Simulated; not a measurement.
# ZrBr2Cl: from a guess to a relaxed structure, part 3 of 3

Aim: relax a trial structure of ZrBr2Cl and see where it ends.

DFT PBE, scalar-relativistic, plane waves, PAW. The steps go on from the part before.

### 4 Spin check on a coarse mesh

File input.yaml:

```yaml
crystal:
  lattice:
    - [3.6634543461, 0.0, 0.0]
    - [0.0, 3.6634543461, 0.0]
    - [0.0, 0.0, 8.2351006231]
  atoms:
    - { symbol: Zr, position: [0.5, 0.5, 0.9398360824], spin: 1.0 }
    - { symbol: Br, position: [0.5, 0.5, 0.2717402689] }
    - { symbol: Br, position: [0.0, 0.0, 0.0736487513] }
    - { symbol: Cl, position: [0.0, 0.0, 0.7147748975] }
basis:
  ecutwfc: 420
kpoints:
  mp_grid: { grid: [6, 6, 2] }
hamiltonian:
  xc: pbe
scf:
  occupations: { method: gaussian, width: 0.1 }
  lower_state_search: "off"
output:
  forces: true
  stress: true
  eigenvalues: true
  populations: true
magnetization:
  spin_polarized: true
```

On the command line:

```console
$ dft run input.yaml --threads 1 --pin off --max-ram 2560MiB --backend cpu --events-out ev --progress --plain --runs-dir out
```

Log (excerpt; [...] marks lines left out):

```text
[...]
SCF converged after 18 iterations
Magnetization: 0.1640 μB (16.5820 up, 16.4180 down)
Absolute magnetization: 0.1700 μB (∫|ρ↑−ρ↓|, with the PAW one-centre terms)
Spin contamination: 0.0006 ħ² per cell (⟨S²⟩ above its minimum at these occupations)
[...]
  k-point 0 ↑: bands = ["-44.4058", "-22.5510", "-22.2580", "-22.2580", "-11.1775", "-9.3969", "-8.3351", "0.2822", "1.4126", "1.4126", "2.3193", "2.9667", "2.9667", "3.8634", "4.1142", "5.2182", "5.2182", "7.0597", "7.4025", "8.0387", "8.0387"]
[...]
--- Löwdin populations: 4 sites ---
  site symbol       q [e]    m [muB]
     0     Zr     11.3355     0.1519
     1     Br      7.2153     0.0030
     2     Br      6.8528     0.0014
     3     Cl      7.3958     0.0048
  spilling = 0.006080 (of n_electrons = 33.000000)
```

Wall time 39 s (1 thread of Intel Xeon at 2.50GHz (Skylake/Cascade Lake), shared host); peak memory 0.4 GiB.

By site:

| atom | moment in the atom's sphere (μB) | Löwdin electrons |
| --- | --- | --- |
| Zr1 | 0.10 | 11.34 |
| Br2 | 0.00 | 7.22 |
| Br3 | 0.00 | 6.85 |
| Cl4 | 0.00 | 7.40 |

The Löwdin counts miss 0.20 of the 33 electrons, which the atomic orbitals do not span, so they are no charges.

The same cell is solved with trial moments on Zr. The largest site moment that stays is 0.10 μB and the cell's total 0.16 μB. The workflow keeps spin only above 0.25 μB on a site, so the next run goes without spin.

### 5 Relaxation on the finer mesh

The end of the coarse run is made exact in the group found at a tolerance of 0.06 Å and reduced to its primitive cell, now 4 atoms.

File input.yaml:

```yaml
crystal:
  lattice:
    - [3.6634543461, 0.0, 0.0]
    - [0.0, 3.6634543461, 0.0]
    - [0.0, 0.0, 8.2351006231]
  atoms:
    - { symbol: Zr, position: [0.5, 0.5, 0.9398360824] }
    - { symbol: Br, position: [0.5, 0.5, 0.2717402689] }
    - { symbol: Br, position: [0.0, 0.0, 0.0736487513] }
    - { symbol: Cl, position: [0.0, 0.0, 0.7147748975] }
basis:
  ecutwfc: 420
kpoints:
  mp_grid: { grid: [12, 12, 6] }
hamiltonian:
  xc: pbe
scf:
  occupations: { method: gaussian, width: 0.1 }
output:
  forces: true
  stress: true
  eigenvalues: true
  write_density: true
  write_potential: true
  elf: true
  volumetric_format: npy
relax:
  adjacent_minimum: "off"
  f_tol: 0.01
  max_steps: 80
  cell: { stress_tol: 0.05 }
```

On the command line:

```console
$ dft run input.yaml --threads 1 --pin off --max-ram 2560MiB --backend cpu --events-out ev --progress --plain --runs-dir out
```

Log:

```text
Warning: RAYON_NUM_THREADS=1 ignored (pool sized by the plan → 1); use --threads N
[... 10 set-up lines as earlier in the session ...]
Crystal: 4 atoms, lattice volume = 110.522 Å³
Basis set: ecut = 420 eV, 2155 PW (Γ), exchange–correlation on 50×50×120 points (8 copies of the dense FFT grid, shifted against one another)
Bands: 21, of which v1, the nominal top of the filled ones, is band 17 counted from 1 (16 counted from 0)
[... 1 set-up line as earlier in the session ...]
Space group: P4mm (ITA 99), of the structure as read, at distance tolerance 4.8e-5 Å
k-points: 112 of 864 (time reversal used)
[... 10 set-up lines as earlier in the session ...]
SCF iter   1: F=—  HF=-10832.933309 eV  |F-HF|=—  |Δ(HF+E_count)|=         —  Δρ=4.92e-3  dr2=8.87e-2  ethr=1.77e-3  ⟨swp⟩=6.1  Hψ=12336  notcnv=0
preconditioner: auto → LDOS  [metal: Δε(μ)=0.037 eV  Ē_g=8.115 eV  σ=0.100 eV  W_gap=0.20  n_scr=16 (ndim 8)  ℏωp=17.7 eV  f_vac=0.138  D(μ)=1.41/eV (n_scr^D=2)  β→1.0]
SCF iter   2: F=—  HF=-10832.925082 eV  |F-HF|=—  |Δ(HF+E_count)|=   8.23e-3  Δρ=3.43e-3  dr2=3.68e-2  ethr=2.69e-4  ⟨swp⟩=2.3  Hψ=4682  notcnv=0  defer=12
SCF iter   3: F=—  HF=-10832.917753 eV  |F-HF|=—  |Δ(HF+E_count)|=   7.33e-3  Δρ=5.85e-4  dr2=7.18e-4  ethr=1.11e-4  ⟨swp⟩=2.0  Hψ=2996  notcnv=0  defer=12
SCF iter   4: F=—  HF=-10832.917748 eV  |F-HF|=—  |Δ(HF+E_count)|=   4.96e-6  Δρ=2.62e-4  dr2=1.75e-4  ethr=2.18e-6  ⟨swp⟩=2.2  Hψ=4044  notcnv=0  defer=12
SCF iter   5: F=—  HF=-10832.917721 eV  |F-HF|=—  |Δ(HF+E_count)|=   2.71e-5  Δρ=7.89e-5  dr2=7.60e-6  ethr=5.29e-7  ⟨swp⟩=2.1  Hψ=3304  notcnv=0  defer=12
SCF iter   6: F=—  HF=-10832.917736 eV  |F-HF|=—  |Δ(HF+E_count)|=   1.52e-5  Δρ=2.43e-5  dr2=8.15e-7  ethr=2.30e-8  ⟨swp⟩=2.0  Hψ=4078  notcnv=0  defer=12
SCF iter   7: F=—  HF=-10832.917736 eV  |F-HF|=—  |Δ(HF+E_count)|=   2.39e-7  Δρ=7.48e-6  dr2=1.05e-7  ethr=3.03e-10  ⟨swp⟩=12.9  Hψ=20849  notcnv=0
SCF iter   8: F=-10832.917736 eV  HF=-10832.917736 eV  |F-HF|=3.17e-10  |Δ(HF+E_count)|=   7.95e-9  Δρ=1.80e-6  dr2=3.22e-9  ethr=3.03e-10  ⟨swp⟩=9.7  Hψ=16568  notcnv=0
SCF 1 converged in 8 iterations: F = -10832.917736 eV  dr2 = 3.22e-9
relax step   1: F+E_penalty+E_count = -10832.91773610 eV  Δ(F+E_penalty+E_count) = +0.000e0 eV  max|allowed force component| = 2.776e-2 eV/Å  Δτ_max = 0.0000 Å  P = +0.010 GPa  Ω = 110.522 Å³  (8 SCF iters, dr2 threshold 1.00e-7 eV, accepted)
Crystal: 4 atoms, lattice volume = 110.769 Å³
Basis set: ecut = 420 eV, 2163 PW (Γ), exchange–correlation on 50×50×120 points (8 copies of the dense FFT grid, shifted against one another)
[... 2 set-up lines as earlier in the session ...]
iter 1 solved again at ethr=1.26e-6 eV; its pass at ethr=3.10e-3 eV (dr2=4.17e-4 eV) is discarded
SCF iter   1: F=—  HF=-10832.917909 eV  |F-HF|=—  |Δ(HF+E_count)|=         —  Δρ=3.94e-4  dr2=4.38e-4  ethr=1.26e-6  ⟨swp⟩=2.0  Hψ=12560  notcnv=0
preconditioner: auto → LDOS  [metal: Δε(μ)=0.036 eV  Ē_g=8.144 eV  σ=0.100 eV  W_gap=0.20  n_scr=16 (ndim 8)  ℏωp=17.6 eV  f_vac=0.141  D(μ)=1.57/eV (n_scr^D=4)  β→1.0]
SCF iter   2: F=—  HF=-10832.917920 eV  |F-HF|=—  |Δ(HF+E_count)|=   1.11e-5  Δρ=3.39e-4  dr2=4.38e-4  ethr=1.26e-6  ⟨swp⟩=2.7  Hψ=4433  notcnv=0
SCF iter   3: F=—  HF=-10832.917821 eV  |F-HF|=—  |Δ(HF+E_count)|=   9.89e-5  Δρ=3.61e-5  dr2=9.60e-7  ethr=1.26e-6  ⟨swp⟩=2.0  Hψ=3241  notcnv=0
SCF iter   4: F=—  HF=-10832.917825 eV  |F-HF|=—  |Δ(HF+E_count)|=   4.15e-6  Δρ=1.09e-5  dr2=1.47e-7  ethr=1.46e-10  ⟨swp⟩=13.7  Hψ=22185  notcnv=0
SCF iter   5: F=-10832.917825 eV  HF=-10832.917825 eV  |F-HF|=9.62e-10  |Δ(HF+E_count)|=   7.31e-9  Δρ=3.37e-6  dr2=1.38e-8  ethr=1.46e-10  ⟨swp⟩=10.0  Hψ=17274  notcnv=0
SCF 2 converged in 5 iterations: F = -10832.917825 eV  dr2 = 1.38e-8
relax step   2: F+E_penalty+E_count = -10832.91782513 eV  Δ(F+E_penalty+E_count) = -8.904e-5 eV  max|allowed force component| = 9.462e-3 eV/Å  Δτ_max = 0.0083 Å  P = -0.025 GPa  Ω = 110.769 Å³  energy of the carried Pulay correction = -1.850e-5 eV  (5 SCF iters, dr2 threshold 4.82e-8 eV, accepted)
Crystal: 4 atoms, lattice volume = 110.822 Å³
iter 1 solved again at ethr=8.61e-8 eV; its pass at ethr=3.10e-3 eV (dr2=2.84e-5 eV) is discarded
SCF iter   1: F=—  HF=-10832.917910 eV  |F-HF|=—  |Δ(HF+E_count)|=         —  Δρ=1.27e-4  dr2=3.00e-5  ethr=8.61e-8  ⟨swp⟩=3.0  Hψ=14382  notcnv=0
preconditioner: auto → LDOS  [metal: Δε(μ)=0.036 eV  Ē_g=8.144 eV  σ=0.100 eV  W_gap=0.20  n_scr=16 (ndim 8)  ℏωp=17.6 eV  f_vac=0.142  D(μ)=1.56/eV (n_scr^D=4)  β→1.0]
SCF iter   2: F=—  HF=-10832.917916 eV  |F-HF|=—  |Δ(HF+E_count)|=   6.42e-6  Δρ=8.46e-5  dr2=2.47e-5  ethr=8.61e-8  ⟨swp⟩=2.4  Hψ=4061  notcnv=0
SCF iter   3: F=—  HF=-10832.917911 eV  |F-HF|=—  |Δ(HF+E_count)|=   5.38e-6  Δρ=1.56e-5  dr2=4.06e-7  ethr=7.48e-8  ⟨swp⟩=2.0  Hψ=3253  notcnv=0
SCF iter   4: F=—  HF=-10832.917910 eV  |F-HF|=—  |Δ(HF+E_count)|=   8.01e-7  Δρ=4.22e-6  dr2=1.97e-8  ethr=1.23e-9  ⟨swp⟩=2.0  Hψ=3660  notcnv=0
SCF iter   5: F=-10832.917910 eV  HF=-10832.917910 eV  |F-HF|=3.38e-10  |Δ(HF+E_count)|=   6.63e-9  Δρ=1.15e-6  dr2=2.50e-9  ethr=4.79e-11  ⟨swp⟩=9.5  Hψ=16689  notcnv=0
SCF 3 converged in 5 iterations: F = -10832.917910 eV  dr2 = 2.50e-9
relax step   3: F+E_penalty+E_count = -10832.91791005 eV  Δ(F+E_penalty+E_count) = -8.492e-5 eV  max|allowed force component| = 6.689e-3 eV/Å  Δτ_max = 0.0027 Å  P = +0.004 GPa  Ω = 110.822 Å³  energy of the carried Pulay correction = -2.249e-5 eV  (5 SCF iters, dr2 threshold 1.58e-8 eV, accepted)
[... 10 lines left out ...]
relax step   4: F+E_penalty+E_count = -10832.91804489 eV  Δ(F+E_penalty+E_count) = -1.348e-4 eV  max|allowed force component| = 3.761e-3 eV/Å  Δτ_max = 0.0134 Å  P = +0.050 GPa  Ω = 111.250 Å³  energy of the carried Pulay correction = -5.449e-5 eV  (6 SCF iters, dr2 threshold 1.56e-8 eV, accepted)
[... 11 lines left out ...]
relax step   5: F+E_penalty+E_count = -10832.91807003 eV  Δ(F+E_penalty+E_count) = -2.514e-5 eV  max|allowed force component| = 2.760e-3 eV/Å  Δτ_max = 0.0076 Å  P = +0.037 GPa  Ω = 111.597 Å³  energy of the carried Pulay correction = -8.031e-5 eV  (6 SCF iters, dr2 threshold 7.05e-9 eV, accepted)
[... 14 lines left out ...]
relax step   6: F+E_penalty+E_count = -10832.91807861 eV  Δ(F+E_penalty+E_count) = -8.571e-6 eV  max|allowed force component| = 7.737e-3 eV/Å  Δτ_max = 0.0093 Å  P = +0.007 GPa  Ω = 112.095 Å³  energy of the carried Pulay correction = -1.173e-4 eV  (9 SCF iters, accepted)
[... 13 lines left out ...]
relax step   7: F+E_penalty+E_count = -10832.91807483 eV  Δ(F+E_penalty+E_count) = +3.780e-6 eV  max|allowed force component| = 8.176e-3 eV/Å  Δτ_max = 0.0065 Å  P = -0.009 GPa  Ω = 112.465 Å³  energy of the carried Pulay correction = -1.447e-4 eV  (8 SCF iters, accepted)
Initial wavefunctions: pseudopotential atomic-orbital guess (no wavefunctions were taken with the density)
iter 1 solved again at ethr=6.38e-7 eV; its pass at ethr=3.10e-3 eV (dr2=2.11e-4 eV) is discarded
SCF iter   1: F=—  HF=-10832.918231 eV  |F-HF|=—  |Δ(HF+E_count)|=         —  Δρ=2.13e-5  dr2=5.63e-8  ethr=6.38e-7  ⟨swp⟩=4.2  Hψ=20884  notcnv=0
eigensolver tolerance schedule: the retry pair's looser diagonalisation over-reported the residual by 3741.04 of it (diagonalisation noise at 3.35 of the residual, at the tolerance the schedule requests for it); recorded, not acted on — ethr = c·dr2/N_el stays at c = 1.0e-1
preconditioner: auto → LDOS  [metal: Δε(μ)=0.032 eV  Ē_g=8.143 eV  σ=0.100 eV  W_gap=0.18  n_scr=16 (ndim 8)  ℏωp=17.5 eV  f_vac=0.153  D(μ)=1.59/eV (n_scr^D=4)  β→1.0]
SCF iter   2: F=—  HF=-10832.918230 eV  |F-HF|=—  |Δ(HF+E_count)|=   1.45e-7  Δρ=2.89e-6  dr2=1.24e-8  ethr=1.71e-10  ⟨swp⟩=3.7  Hψ=5737  notcnv=0
SCF iter   3: F=—  HF=-10832.918230 eV  |F-HF|=—  |Δ(HF+E_count)|=   1.28e-9  Δρ=9.03e-7  dr2=1.88e-9  ethr=3.75e-11  ⟨swp⟩=2.7  Hψ=4271  notcnv=0
SCF iter   4: F=—  HF=-10832.918230 eV  |F-HF|=—  |Δ(HF+E_count)|=  6.89e-10  Δρ=2.58e-7  dr2=1.29e-10  ethr=5.69e-12  ⟨swp⟩=2.0  Hψ=3418  notcnv=0
SCF iter   5: F=-10832.918230 eV  HF=-10832.918230 eV  |F-HF|=1.82e-12  |Δ(HF+E_count)|=  3.64e-12  Δρ=6.37e-8  dr2=6.62e-12  ethr=1.00e-12  ⟨swp⟩=8.0  Hψ=13276  notcnv=0
SCF 8 converged in 5 iterations: F = -10832.918230 eV  dr2 = 6.62e-12
relax step   8: F+E_penalty+E_count = -10832.91823043 eV  Δ(F+E_penalty+E_count) = -1.556e-4 eV  max|allowed force component| = 8.190e-3 eV/Å  Δτ_max = 0.0000 Å  P = -0.009 GPa  Ω = 112.465 Å³  stress off target by 2.78e-2 GPa  SCF on the basis re-selected at this cell (its energy is not comparable with the rows above)  (5 SCF iters)
basis re-selected at this cell: Δ(F+E_penalty+E_count) = -1.556e-4 eV, ΔP = -0.000 GPa vs the last step (what re-selecting the basis moved, of the pressure what is left beyond the Pulay correction that the steps carried, after the strain that the cell walked since its last selection, with what the two solves' SCF thresholds leave and, on support functions, any second-order correction that the steps lacked; it is no measure of the basis error at this ecutwfc). This SCF's stress stands 2.78e-2 GPa from its target on what of the cell is left free (relax.cell.stress_tol is 5.00e-2 GPa) and its largest allowed force component is 8.19e-3 eV/Å (relax.f_tol is 1.00e-2 eV/Å): within both
SCF converged after 5 iterations
Free energy (F): -10832.918230 eV
Harris-Foulkes:  -10832.918230 eV  (|F-HF|=1.82e-12)
Internal energy: -10832.910293 eV  (E = F + TS)
E sigma→0 (E₀):  -10832.914261 eV
Entropy (-TS):   -0.007938 eV (-1.984 meV/atom)
Fermi energy:    6.456849 eV
--- Per-component energies (eV) ---
  E_band       = -239.118809
  E_kinetic    = 758.347060
  E_local      = -2344.410212  (includes V_loc(G=0)·N_el)
  E_nonlocal   = 249.763101
  E_hartree    = 857.968389
  E_xc         = -796.403481
  E_vxc        = -518.498305  (∫ρ·V_xc dr)
  E_paw        = -8106.665106  (= ΣΔE_a)
  E_vpaw       = -100.257261  (= ΣTr[D̂ρ^β])
  E_aug_tail   = 0.000116  (compensation charges beyond the density's cutoff)
  E_ewald      = -1451.510160
  E_smearing   = -0.007938  (= −TS)
  E_closure    = -0.000000  (closes the sum)
  Σ components = -10832.918230   (vs F -10832.918230, Δ=0.00e0)
--- Forces (eV/Å), atoms counted from 1 ---
  atom   1  Zr     0.00000000    -0.00000000     0.00818913
  atom   2  Br     0.00000000     0.00000000    -0.00747553
  atom   3  Br     0.00000000    -0.00000000    -0.00103412
  atom   4  Cl     0.00000000    -0.00000000     0.00031883
  max |Σ_I F_I| component: 1.70e-6 eV/Å
--- Stress (GPa, compression-positive) ---
        0.001005      -0.000000       0.000000
       -0.000000       0.001005       0.000000
        0.000000       0.000000      -0.027754
  P = ⅓ Tr σ = -0.0086 GPa (-0.086 kbar)
--- Band table (eV; the first three rows and the last of 112) ---
  k-point 0: bands = ["-44.5686", "-22.7224", "-22.4062", "-22.4062", "-11.3767", "-9.6247", "-8.5174", "0.0707", "1.2299", "1.2299", "2.1602", "2.7439", "2.7439", "3.6283", "4.0067", "5.0410", "5.0410", "6.8944", "7.2257", "7.8893", "7.8893"]
  k-point 1: bands = ["-44.5686", "-22.7224", "-22.4062", "-22.4062", "-11.3761", "-9.6278", "-8.5142", "0.0518", "1.2300", "1.2300", "2.2220", "2.7433", "2.7433", "3.5672", "4.0068", "5.0429", "5.0429", "6.8944", "7.2513", "7.8874", "7.8874"]
  k-point 2: bands = ["-44.5686", "-22.7224", "-22.4062", "-22.4062", "-11.3749", "-9.6339", "-8.5078", "0.0156", "1.2301", "1.2301", "2.3606", "2.7420", "2.7420", "3.4295", "4.0069", "5.0468", "5.0468", "6.8944", "7.2981", "7.8837", "7.8837"]
  k-point 111: bands = ["-44.5513", "-22.6839", "-22.5344", "-22.5344", "-10.6579", "-9.2079", "-8.3874", "-0.8038", "-0.8038", "0.5762", "1.2971", "1.2971", "2.5317", "3.5460", "3.7246", "3.7246", "7.6142", "7.6142", "7.6354", "8.3381", "8.4455"]
--- Relaxed structure (7 steps of the walk, 7 accepted, 1 SCFs on fresh bases) ---
  F+E_penalty+E_count = -10832.91823043 eV   max|allowed force component| = 8.190e-3 eV/Å   (the final SCF, on the basis selected at the relaxed cell)
  cell:  # Å, volume = 112.4648 Å³
    - [3.6594543162439366, -1.0871557290654342e-33, 1.3760284394869997e-17]
    - [-1.0687780305286702e-33, 3.6594543162439366, -1.2129281034264114e-33]
    - [3.0931824417263774e-17, -2.7265482347107393e-33, 8.398159408163528]
  atoms:
    - { symbol: Zr, position: [0.5, 0.5, 0.9402735172122338] }
    - { symbol: Br, position: [0.5, 0.5, 0.2668075979305098] }
    - { symbol: Br, position: [-5.587590562013813e-19, 1.9714282229668578e-34, 0.07236937538603713] }
    - { symbol: Cl, position: [2.522024024079987e-18, -1.7085711265712784e-34, 0.7205495095712191] }
```

Run time: 8.3 min. Hardware: 1 thread of Intel Xeon at 2.50GHz (Skylake/Cascade Lake), shared host; peak memory 0.54 GiB.

Step by step:

| step | E - E(step 1) (eV/cell) | largest force component (eV/Å) | pressure (GPa) | volume (Å³) |
| --- | --- | --- | --- | --- |
| 1 | 0.0000 | 0.0278 | 0.01 | 110.52 |
| 2 | -0.0001 | 0.0095 | -0.03 | 110.77 |
| 3 | -0.0002 | 0.0067 | 0.00 | 110.82 |
| 4 | -0.0003 | 0.0038 | 0.05 | 111.25 |
| 5 | -0.0003 | 0.0028 | 0.04 | 111.60 |
| 6 | -0.0003 | 0.0077 | 0.01 | 112.09 |
| 7 | -0.0003 | 0.0082 | -0.01 | 112.46 |
| 8 | -0.0005 | 0.0082 | -0.01 | 112.46 |

Step 1 is the start. Step 8 repeats the geometry before it on a plane-wave basis chosen anew for that cell, so its energy need not be comparable with the rows above.

|  | before | after | change |
| --- | --- | --- | --- |
| a (Å) | 3.663 | 3.659 | -0.1 % |
| b (Å) | 3.663 | 3.659 | -0.1 % |
| c (Å) | 8.235 | 8.398 | +2.0 % |
| volume (Å³/atom) | 27.63 | 28.12 | +1.8 % |
| shortest distance (Å) | 2.733 | 2.742 | +0.3 % |
| space group (0.01 Å) | P4mm | P4mm | same |

Forces and stress were held to the start's 8 operations: a distortion of lower symmetry was not tested.

Density in a lattice plane of the grid's cell (edges 3.66 and 8.40 Å, at 0.000 of the third edge), which holds Br and Cl.

Ten even steps from ' ' (0.00 e/Å³) to '@' (1.68 e/Å³):
```
--::....      ....::
....              ..
::::..          ..::
%%##--..      ..--##
==@@**::      ::**@@
::@@##::      ::##@@
@@%%--..      ..--%%
--::..          ..::
                    
                    
                    
                    
                    
                    
                    
::::..          ..::
##**--..      ..--**
::++++::      ::++++
..==**::      ::**==
****==::      ::==**
```
Columns run along the first of these edges and rows up along the second, over one cell in 10 and 20 even steps from the bottom left corner. Atoms in the plane (fractional): Br at (1.00, 0.07), Cl at (0.00, 0.72).

ELF in the same plane.

Ten even steps from ' ' (0.00) to '@' (0.90):
```
####**==------==**##
........::::::......
**++==::......::==++
@@@@%%**::..::**%%@@
==%%@@%%--  --%%@@%%
==##@@%%--  --%%@@##
@@@@@@##::  ::##@@@@
@@@@%%++..  ..++%%@@
##**==..      ..==**
....              ..
                    
                    
                    
                    
++--              --
@@@@++..      ..++@@
@@@@@@==      ==@@@@
  ::%%##::  ::##%%::
  ..@@%%--..--%%@@..
**%%@@##--::--##@@%%
```
Columns run along the first of these edges and rows up along the second, over one cell in 10 and 20 even steps from the bottom left corner. Atoms in the plane (fractional): Br at (1.00, 0.07), Cl at (0.00, 0.72).

Both are smooth fields of the valence electrons: close to the nuclei they are not physical.

Maxima of ELF outside the ion cores: 0.94 beside Br, off the lines to its neighbours, 0.8 Å from Br; 0.91 beside Cl, off the lines to its neighbours, 0.9 Å from Cl; 0.90 in the shell around Br, 0.9 Å from Br.

### 6 What came out

This closing draws on all 3 parts. Changes of volume or cell count from the first structure of part 1.

| quantity | value |
| --- | --- |
| symmetry at the end (tolerance 0.05 Å) | space group P4mm (No. 99) |
| conventional cell | a = 3.659 Å, b = 3.659 Å, c = 8.398 Å, α = 90.00°, β = 90.00°, γ = 90.00° |
| volume | 28.12 Å³/atom |
| energy over the elements (uncorrected; H, N, O, F and Cl as molecules) | -0.82 eV/atom |
| gap on the mesh | none (metal) |

**Reading.** The space group P4mm (No. 99) is kept, and the volume per atom shrinks by 2.7 % from the first guess. It lies below the elements, which doesn't yet make it stable: competing phases were not computed in this session. No finished test with a distortion of lower symmetry is shown, so the end may be a saddle point. Some metallic runs here have no spin polarisation while others do, so their energies compare only roughly. Layers here are held mostly by dispersion, which this level lacks, so their spacing and the stiffness across them are unreliable there. Other magnetic orders were not searched.
